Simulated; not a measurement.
# GaP (F-43m): Ca in place of Ga, part 2 of 3

Aim: put Ca in place of Ga into a supercell of GaP (F-43m) with 32 atoms, relax the atoms and find what it costs and how the neighbours respond, in several charge states.

DFT PBE, scalar-relativistic, plane waves, PAW.

## 4. The output, continued: Ca_Ga, charge +0, atoms relaxed at the host's cell

The log, continued:

```text
  k-point 1 ↑: bands = ["-32.9882", "-14.0967", "-14.0967", "-14.0967", "-7.8094", "-7.8094", "-7.8075", "-7.7959", "-7.7955", "-7.7936", "-7.7936", "-7.7899", "-7.7842", "-7.7802", "-7.7802", "-7.7772", "-7.7724", "-7.7554", "-7.7554", "-7.7264", "-7.7040", "-7.7040", "-7.6981", "-7.6977", "-7.6949", "-7.6949", "-7.6924", "-7.6920", "-7.6909", "-7.6909", "-7.6899", "-7.6866", "-7.6866", "-7.6852", "-7.6836", "-7.6729", "-7.6693", "-7.6664", "-7.6664", "-7.6566", "-7.6566", "-7.6547", "-7.6547", "-7.6486", "-7.6454", "-7.6454", "-7.6447", "-7.6445", "-7.6436", "-7.6395", "-7.6395", "-7.6357", "-7.6357", "-7.6323", "-7.6312", "-7.6298", "-7.6266", "-7.6257", "-7.6257", "-7.6243", "-7.6243", "-7.6225", "-7.6225", "-7.6185", "-7.6170", "-7.6144", "-7.6130", "-7.6102", "-7.6102", "-7.6091", "-7.6075", "-7.6070", "-7.6070", "-7.5758", "-7.5748", "-7.5743", "-7.5602", "-7.5597", "-7.5593", "-5.2592", "-4.3892", "-4.3402", "-4.3402", "-4.1161", "-3.6774", "-3.6193", "-3.6193", "-3.5543", "-3.2214", "-3.0423", "-2.9803", "-2.9803", "-2.6051", "-2.5649", "-2.5649", "0.1730", "0.2809", "0.5591", "0.5832", "0.5832", "0.6612", "0.7793", "0.8374", "0.8374", "1.1836", "2.1076", "2.4060", "2.4767", "2.4767", "2.9539", "3.0765", "3.1208", "3.1208", "3.6347", "3.7390", "3.8319", "3.8319", "4.1335", "4.3742", "4.3742", "4.3887", "4.4136", "4.4275", "4.4275", "4.4498", "4.4630", "4.5279", "4.5279", "4.8790", "4.9233", "4.9233", "5.2918", "5.4856", "5.5379", "5.5599", "5.5599", "5.7307", "5.8283", "5.9097", "5.9097", "5.9299", "6.4737", "6.4737", "8.5357", "9.1734", "9.2683", "9.2683", "9.3043", "9.4732", "9.4732", "9.5361", "9.6258", "9.7426", "9.8179", "10.0192", "10.0557", "10.0557", "10.0764", "10.2917", "10.2917", "10.2960", "10.4370", "10.7714", "10.7915", "10.8891", "10.8891", "10.9513", "11.2649", "11.4333", "11.4333", "11.4907", "11.6186", "11.6186", "11.6552", "11.8245"]
  k-point 0 ↓: bands = ["-32.9535", "-14.0593", "-14.0593", "-14.0593", "-7.8021", "-7.7963", "-7.7963", "-7.7963", "-7.7920", "-7.7920", "-7.7920", "-7.7918", "-7.7918", "-7.7839", "-7.7839", "-7.7839", "-7.7473", "-7.7427", "-7.7427", "-7.7427", "-7.6988", "-7.6988", "-7.6988", "-7.6968", "-7.6968", "-7.6964", "-7.6964", "-7.6964", "-7.6837", "-7.6837", "-7.6794", "-7.6794", "-7.6794", "-7.6768", "-7.6768", "-7.6768", "-7.6699", "-7.6699", "-7.6699", "-7.6699", "-7.6508", "-7.6459", "-7.6459", "-7.6442", "-7.6442", "-7.6442", "-7.6417", "-7.6417", "-7.6417", "-7.6358", "-7.6358", "-7.6358", "-7.6353", "-7.6353", "-7.6353", "-7.6338", "-7.6338", "-7.6276", "-7.6276", "-7.6276", "-7.6234", "-7.6174", "-7.6174", "-7.6174", "-7.6174", "-7.6094", "-7.6094", "-7.6094", "-7.6085", "-7.6085", "-7.6085", "-7.6064", "-7.6064", "-7.5729", "-7.5729", "-7.5729", "-7.5589", "-7.5589", "-7.5589", "-4.8096", "-4.8096", "-4.8096", "-4.4699", "-3.2784", "-3.2784", "-3.2784", "-3.2652", "-3.2652", "-3.2558", "-3.2558", "-3.2558", "-2.9683", "-2.9683", "-2.9683", "-2.4998", "0.6717", "0.6717", "0.6730", "0.6730", "0.6730", "0.7171", "0.7171", "0.7171", "0.9538", "0.9538", "0.9538", "2.4912", "2.9728", "2.9728", "2.9728", "3.3280", "3.5452", "3.5452", "3.5452", "3.6421", "3.6421", "3.6421", "3.7050", "3.7050", "3.9939", "3.9939", "3.9939", "4.7230", "4.7285", "4.7285", "4.7285", "4.7433", "4.7433", "4.9190", "4.9190", "4.9190", "5.4113", "5.4113", "5.4113", "5.4407", "6.0762", "6.0762", "6.1278", "6.1278", "6.1278", "6.5944", "6.5944", "6.5944", "8.8211", "8.8211", "8.8211", "8.9851", "9.1246", "9.1246", "9.1246", "9.1592", "9.1592", "9.1592", "9.2776", "9.2776", "9.6145", "9.6145", "9.6145", "10.8336", "11.0987", "11.0987", "11.2406", "11.2406", "11.2406", "11.4411", "11.4411", "11.4411", "11.4872", "11.4872", "11.5540", "11.5540", "11.5540", "11.9952", "11.9952", "11.9952"]
  k-point 1 ↓: bands = ["-32.9535", "-14.0593", "-14.0593", "-14.0593", "-7.8061", "-7.8061", "-7.8040", "-7.7925", "-7.7922", "-7.7903", "-7.7903", "-7.7870", "-7.7806", "-7.7772", "-7.7772", "-7.7751", "-7.7689", "-7.7522", "-7.7522", "-7.7242", "-7.7022", "-7.7022", "-7.6964", "-7.6956", "-7.6932", "-7.6932", "-7.6908", "-7.6901", "-7.6892", "-7.6892", "-7.6882", "-7.6850", "-7.6850", "-7.6845", "-7.6815", "-7.6707", "-7.6675", "-7.6650", "-7.6650", "-7.6557", "-7.6548", "-7.6529", "-7.6529", "-7.6476", "-7.6439", "-7.6437", "-7.6437", "-7.6427", "-7.6423", "-7.6381", "-7.6381", "-7.6339", "-7.6339", "-7.6314", "-7.6300", "-7.6281", "-7.6256", "-7.6248", "-7.6248", "-7.6232", "-7.6232", "-7.6216", "-7.6216", "-7.6177", "-7.6161", "-7.6136", "-7.6123", "-7.6093", "-7.6093", "-7.6081", "-7.6069", "-7.6062", "-7.6062", "-7.5741", "-7.5731", "-7.5726", "-7.5594", "-7.5589", "-7.5585", "-5.2301", "-4.3663", "-4.3068", "-4.3068", "-4.0858", "-3.6433", "-3.5868", "-3.5868", "-3.5228", "-3.1527", "-3.0172", "-2.9445", "-2.9445", "-2.5289", "-2.5072", "-2.5072", "0.1872", "0.2983", "0.5750", "0.5994", "0.5994", "0.6766", "0.8002", "0.8611", "0.8611", "1.2103", "2.1492", "2.4230", "2.5045", "2.5045", "2.9704", "3.1079", "3.1492", "3.1492", "3.6778", "3.7630", "3.8577", "3.8577", "4.1973", "4.3944", "4.3944", "4.4068", "4.4445", "4.4591", "4.4591", "4.4749", "4.4843", "4.5597", "4.5597", "4.9160", "4.9732", "4.9732", "5.3257", "5.5084", "5.5608", "5.5888", "5.5888", "5.7700", "5.9531", "5.9531", "5.9654", "6.0572", "6.5980", "6.5980", "8.5541", "9.1942", "9.2921", "9.2921", "9.3311", "9.4927", "9.4927", "9.5628", "9.6493", "9.7689", "9.8423", "10.0364", "10.0813", "10.0813", "10.0967", "10.3147", "10.3147", "10.3210", "10.4601", "10.7847", "10.8258", "10.9130", "10.9130", "10.9779", "11.2965", "11.4515", "11.4515", "11.5222", "11.6365", "11.6365", "11.6809", "11.8386"]
--- Relaxed structure (4 steps of the walk, 4 accepted, 0 SCFs on fresh bases) ---
  F+E_penalty+E_count = -70665.50670445 eV   max|allowed force component| = 2.455e-2 eV/Å
  atoms:
    - { symbol: Ca, position: [0.25, 0.5, 0.25000000000000006] }
    - { symbol: Ga, position: [0.5045593285142339, 0.49999999999999994, -0.0029338355444985024] }
    - { symbol: Ga, position: [0.25, 0.7545593285142338, -0.0029338355444984976] }
    - { symbol: Ga, position: [0.75, 0.5000000000000001, 0.75] }
    - { symbol: Ga, position: [0.5029338355444986, 0.7529338355444986, 0.7574931640587323] }
    - { symbol: Ga, position: [0.2500000000000001, 0.0, 0.7500000000000001] }
    - { symbol: Ga, position: [-0.0029338355444985015, 0.49999999999999994, 0.5045593285142339] }
    - { symbol: Ga, position: [0.7574931640587323, 0.7529338355444986, 0.5029338355444986] }
    - { symbol: Ga, position: [0.5029338355444984, 0.007493164058732417, 0.5029338355444984] }
    - { symbol: Ga, position: [0.25, 0.24706616445550153, 0.504559328514234] }
    - { symbol: Ga, position: [-0.0029338355444984976, 0.7545593285142338, 0.25] }
    - { symbol: Ga, position: [0.7500000000000001, 0.0, 0.2500000000000001] }
    - { symbol: Ga, position: [0.5045593285142339, 0.24706616445550147, 0.25] }
    - { symbol: Ga, position: [-0.004559328514233913, -0.007493164058732416, -0.004559328514233914] }
    - { symbol: Ga, position: [0.7425068359412677, 0.2454406714857662, -0.004559328514233879] }
    - { symbol: Ga, position: [-0.004559328514233879, 0.2454406714857662, 0.7425068359412677] }
    - { symbol: P, position: [-0.03158793623287673, 0.2184120637671233, -0.031587936232876715] }
    - { symbol: P, position: [0.2500000000000001, 0.24851685943666937, 0.753261555481139] }
    - { symbol: P, position: [-0.0014831405633306538, 0.5000000000000001, 0.7532615554811392] }
    - { symbol: P, position: [0.5014831405633307, 0.2547446960444697, 0.5014831405633307] }
    - { symbol: P, position: [0.25, 0.5, 0.5315879362328768] }
    - { symbol: P, position: [0.004744696044469657, 0.7514831405633308, 0.5014831405633308] }
    - { symbol: P, position: [0.753261555481139, 0.24851685943666937, 0.2500000000000001] }
    - { symbol: P, position: [0.5315879362328768, 0.5000000000000001, 0.25000000000000006] }
    - { symbol: P, position: [0.2500000000000001, 0.7815879362328768, 0.2500000000000001] }
    - { symbol: P, position: [-0.0014831405633306677, 0.003261555481139003, 0.25] }
    - { symbol: P, position: [0.7532615554811392, 0.5000000000000001, -0.0014831405633306538] }
    - { symbol: P, position: [0.5014831405633308, 0.7514831405633308, 0.004744696044469657] }
    - { symbol: P, position: [0.25, 0.003261555481139003, -0.0014831405633306677] }
    - { symbol: P, position: [0.746738444518861, 0.7452553039555303, 0.746738444518861] }
    - { symbol: P, position: [0.4952553039555304, -0.003261555481138989, 0.7467384445188611] }
    - { symbol: P, position: [0.7467384445188611, -0.003261555481138989, 0.4952553039555304] }
--- Löwdin populations: 32 sites ---
  site symbol       q [e]    m [muB]
     0     Ca      8.3769     0.0015
     1     Ga     12.9617    -0.0017
     2     Ga     12.9617    -0.0017
     3     Ga     12.9634     0.0057
     4     Ga     12.9617    -0.0017
     5     Ga     12.9634     0.0057
     6     Ga     12.9617    -0.0017
     7     Ga     12.9617    -0.0017
     8     Ga     12.9617    -0.0017
     9     Ga     12.9617    -0.0017
    10     Ga     12.9617    -0.0017
    11     Ga     12.9634     0.0057
    12     Ga     12.9617    -0.0017
    13     Ga     12.9617    -0.0017
    14     Ga     12.9617    -0.0017
    15     Ga     12.9617    -0.0017
    16      P      5.3157     0.1493
    17      P      4.9919     0.0307
    18      P      4.9919     0.0307
    19      P      4.9919     0.0307
    20      P      5.3157     0.1493
    21      P      4.9919     0.0307
    22      P      4.9919     0.0307
    23      P      5.3157     0.1493
    24      P      5.3157     0.1493
    25      P      4.9919     0.0307
    26      P      4.9919     0.0307
    27      P      4.9919     0.0307
    28      P      4.9919     0.0307
    29      P      4.9919     0.0307
    30      P      4.9919     0.0307
    31      P      4.9919     0.0307
  spilling = 0.003604 (of n_electrons = 285.000000)
```

Run time: 1.8 min. Hardware: 8 threads of Arm Neoverse N1, shared host; peak memory 2.4 GiB.

The steps of the relaxation:

| step | energy from step 1 (eV/cell) | largest force component (eV/Å) |
| --- | --- | --- |
| 1 | 0.0000 | 2.0103 |
| 2 | -1.6634 | 0.5258 |
| 3 | -1.8609 | 0.0245 |
| 4 | -1.8609 | 0.0245 |

Step 1 is the start. Step 4 solves the same geometry again.

The largest move, 0.30 Å, is shared by several atoms, P21 among them.

Result: free energy -70665.507 eV, no gap on the mesh, cell moment 1.00 μB.

Density in a lattice plane of the grid's cell (edges 9.54 and 9.54 Å, at 0.500 of the third edge), which holds Ca and Ga and P.

Ten even steps from '0' (-0.01 e/Å³) to '9' (52.34 e/Å³):
```
000000000000100000000000
000000000000000000000000
000000000000000000000000
000000000000000000100000
000000000000000001910000
000000000000000000100000
000000000000000000000000
000000000000000000000000
100000000000000000000000
910000000000000000000002
000000000000000000000000
000000000000000000000000
000000000000000000000000
000000000000000000000000
000000100000000000000000
000000000000000000000000
000000000000000000000000
000000000000000000000000
000000000000000000000000
000000000001920000000000
```
Columns run along the first of these edges and rows up along the second, over one cell in 24 and 20 even steps from the bottom left corner. Atoms in the plane (fractional): Ca at (0.25, 0.25), Ga at (0.50, 1.00), Ga at (0.75, 0.75), Ga at (1.00, 0.50), P at (1.00, 0.75), P at (0.25, 0.53), P at (0.53, 0.25), P at (0.75, 1.00).

ELF in the same plane.

Ten even steps from '0' (0.00) to '9' (0.92):
```
001100001220013894488510
455420001222224789996212
788730000122112466432367
138730000000000222002597
007510000000001220502891
587301343210001220024884
984236887620001222224789
322488668630001222112465
002694007620000000000221
403891068620000000001220
124899998400000000001221
224789731002344431001222
112321353027877762000122
000038998169714873000000
000199897199003872000000
000189982598358840000000
000036610789998411345420
000000001466433346788730
000000000222102488238730
000000001220402793007620
```
Columns run along the first of these edges and rows up along the second, over one cell in 24 and 20 even steps from the bottom left corner. Atoms in the plane (fractional): Ca at (0.25, 0.25), Ga at (0.50, 1.00), Ga at (0.75, 0.75), Ga at (1.00, 0.50), P at (1.00, 0.75), P at (0.25, 0.53), P at (0.53, 0.25), P at (0.75, 1.00).

Both are smooth fields of the valence electrons: close to the nuclei they are not physical.

Spin density (up less down) in a lattice plane of the grid's cell (edges 9.54 and 9.54 Å, at 0.500 of the third edge), which holds Ca and Ga and P.

Values in e/Å³, 12 rows by 12 columns:
```
0.00 0.00 0.00 0.00 0.00 0.00 0.00 0.00 0.00 0.00 0.00 0.00
0.01 0.00 0.00 0.00 0.00 0.00 0.00 0.00 0.00 0.00 0.00 0.00
0.00 0.00 0.00 0.00 0.00 0.00 0.00 0.00 0.00 0.01 0.00 0.00
0.01 0.00 0.00 0.01 0.01 0.00 0.00 0.00 0.00 0.00 0.00 0.00
0.00 0.00 0.01 0.03 0.01 0.00 0.00 0.00 0.00 0.00 0.00 0.00
0.01 0.00 0.00 0.02 0.01 0.00 0.00 0.00 0.00 0.00 0.00 0.00
0.00 0.00 0.02 0.04 0.01 0.00 0.00 0.00 0.00 0.00 0.00 0.00
0.00 0.00 0.00 0.00 0.00 0.01 0.01 0.01 0.01 0.00 0.00 0.00
0.00 0.00 0.01 0.01 0.00 0.04 0.02 0.03 0.01 0.00 0.00 0.00
0.00 0.00 0.00 0.01 0.00 0.02 0.00 0.01 0.00 0.00 0.00 0.00
0.00 0.00 0.00 0.00 0.00 0.00 0.00 0.00 0.00 0.00 0.00 0.00
0.00 0.00 0.00 0.00 0.00 0.00 0.01 0.00 0.01 0.00 0.01 0.00
```
Columns run along the first of these edges and rows up along the second, over one cell in 12 and 12 even steps from the bottom left corner. Atoms in the plane (fractional): Ca at (0.25, 0.25), Ga at (0.50, 1.00), Ga at (0.75, 0.75), Ga at (1.00, 0.50), P at (1.00, 0.75), P at (0.25, 0.53), P at (0.53, 0.25), P at (0.75, 1.00).

The highest ELF values outside the cores: 0.93 on the P–Ca line, 0.9 Å from P; 0.92 on the P–Ga line, 0.8 Å from P.

## 5. Charge -1, atoms relaxed

input.yaml reads:

```yaml
crystal:
  lattice:
    - [-5.5051169637, -5.5051169637, 5.5051169637]
    - [5.5051169637, 5.5051169637, 5.5051169637]
    - [-5.5051169637, 5.5051169637, -5.5051169637]
  atoms:
    - { symbol: Ca, position: [0.25, 0.5, 0.25] }
    - { symbol: Ga, position: [0.5045593285, 0.5, -0.0029338355] }
    - { symbol: Ga, position: [0.25, 0.7545593285, -0.0029338355] }
    - { symbol: Ga, position: [0.75, 0.5, 0.75] }
    - { symbol: Ga, position: [0.5029338355, 0.7529338355, 0.7574931641] }
    - { symbol: Ga, position: [0.25, 0.0, 0.75] }
    - { symbol: Ga, position: [-0.0029338355, 0.5, 0.5045593285] }
    - { symbol: Ga, position: [0.7574931641, 0.7529338355, 0.5029338355] }
    - { symbol: Ga, position: [0.5029338355, 0.0074931641, 0.5029338355] }
    - { symbol: Ga, position: [0.25, 0.2470661645, 0.5045593285] }
    - { symbol: Ga, position: [-0.0029338355, 0.7545593285, 0.25] }
    - { symbol: Ga, position: [0.75, 0.0, 0.25] }
    - { symbol: Ga, position: [0.5045593285, 0.2470661645, 0.25] }
    - { symbol: Ga, position: [-0.0045593285, -0.0074931641, -0.0045593285] }
    - { symbol: Ga, position: [0.7425068359, 0.2454406715, -0.0045593285] }
    - { symbol: Ga, position: [-0.0045593285, 0.2454406715, 0.7425068359] }
    - { symbol: P, position: [-0.0315879362, 0.2184120638, -0.0315879362] }
    - { symbol: P, position: [0.25, 0.2485168594, 0.7532615555] }
    - { symbol: P, position: [-0.0014831406, 0.5, 0.7532615555] }
    - { symbol: P, position: [0.5014831406, 0.254744696, 0.5014831406] }
    - { symbol: P, position: [0.25, 0.5, 0.5315879362] }
    - { symbol: P, position: [0.004744696, 0.7514831406, 0.5014831406] }
    - { symbol: P, position: [0.7532615555, 0.2485168594, 0.25] }
    - { symbol: P, position: [0.5315879362, 0.5, 0.25] }
    - { symbol: P, position: [0.25, 0.7815879362, 0.25] }
    - { symbol: P, position: [-0.0014831406, 0.0032615555, 0.25] }
    - { symbol: P, position: [0.7532615555, 0.5, -0.0014831406] }
    - { symbol: P, position: [0.5014831406, 0.7514831406, 0.004744696] }
    - { symbol: P, position: [0.25, 0.0032615555, -0.0014831406] }
    - { symbol: P, position: [0.7467384445, 0.745255304, 0.7467384445] }
    - { symbol: P, position: [0.495255304, -0.0032615555, 0.7467384445] }
    - { symbol: P, position: [0.7467384445, -0.0032615555, 0.495255304] }
  host:
    lattice:
      - [0.0, 2.7525584819, 2.7525584819]
      - [2.7525584819, 0.0, 2.7525584819]
      - [2.7525584819, 2.7525584819, 0.0]
    atoms:
      - { symbol: Ga, position: [0.0, 0.0, 0.0] }
      - { symbol: P, position: [0.25, 0.25, 0.25] }
total_charge: -1
basis:
  ecutwfc: 420
  xc_grid: 2
kpoints:
  mp_grid: { grid: [2, 2, 2], shift: [0.5, 0.5, 0.5] }
hamiltonian:
  xc: pbe
scf:
  occupations: { method: gaussian, width: 0.02 }
output:
  forces: true
  stress: false
  eigenvalues: true
  charged_corrections:
    defect_position: [0.25, 0.5, 0.25]
    epsilon: [[12.8489, 0.0, 0.0], [0.0, 12.8489, 0.0], [0.0, 0.0, 12.8489]]
  write_density: true
  write_potential: true
  elf: true
  volumetric_format: npy
relax:
  adjacent_minimum: "off"
  f_tol: 0.03
  max_steps: 40
```

Run with:

```bash
> dft run input.yaml --threads 8 --pin off --max-ram 16384MiB --backend cpu --events-out ev --progress --plain --runs-dir out
```

The program printed, cut to the lines that bear on the results:

```text
Warning: RAYON_NUM_THREADS=8 ignored (pool sized by the plan → 8); use --threads N
[...]
[... 5 set-up lines as earlier in the session ...]
[...]
Crystal: 32 atoms, lattice volume = 667.359 Å³
[...]
Fermi energy:    7.543707 eV
[...]
--- Forces (eV/Å), atoms counted from 1 ---
  atom   1  Ca     0.00000000     0.00000000     0.00000000
  atom   2  Ga    -0.01612174    -0.00781629     0.00781629
  atom   3  Ga     0.00781629     0.01612174     0.00781629
  atom   4  Ga     0.00000000    -0.00000000    -0.00000000
  atom   5  Ga    -0.00781629     0.00781629    -0.01612174
  atom   6  Ga     0.00000000     0.00000000     0.00000000
  atom   7  Ga    -0.01612174     0.00781629    -0.00781629
  atom   8  Ga    -0.00781629    -0.01612174     0.00781629
[...]
```

[end of part 2 of 3]
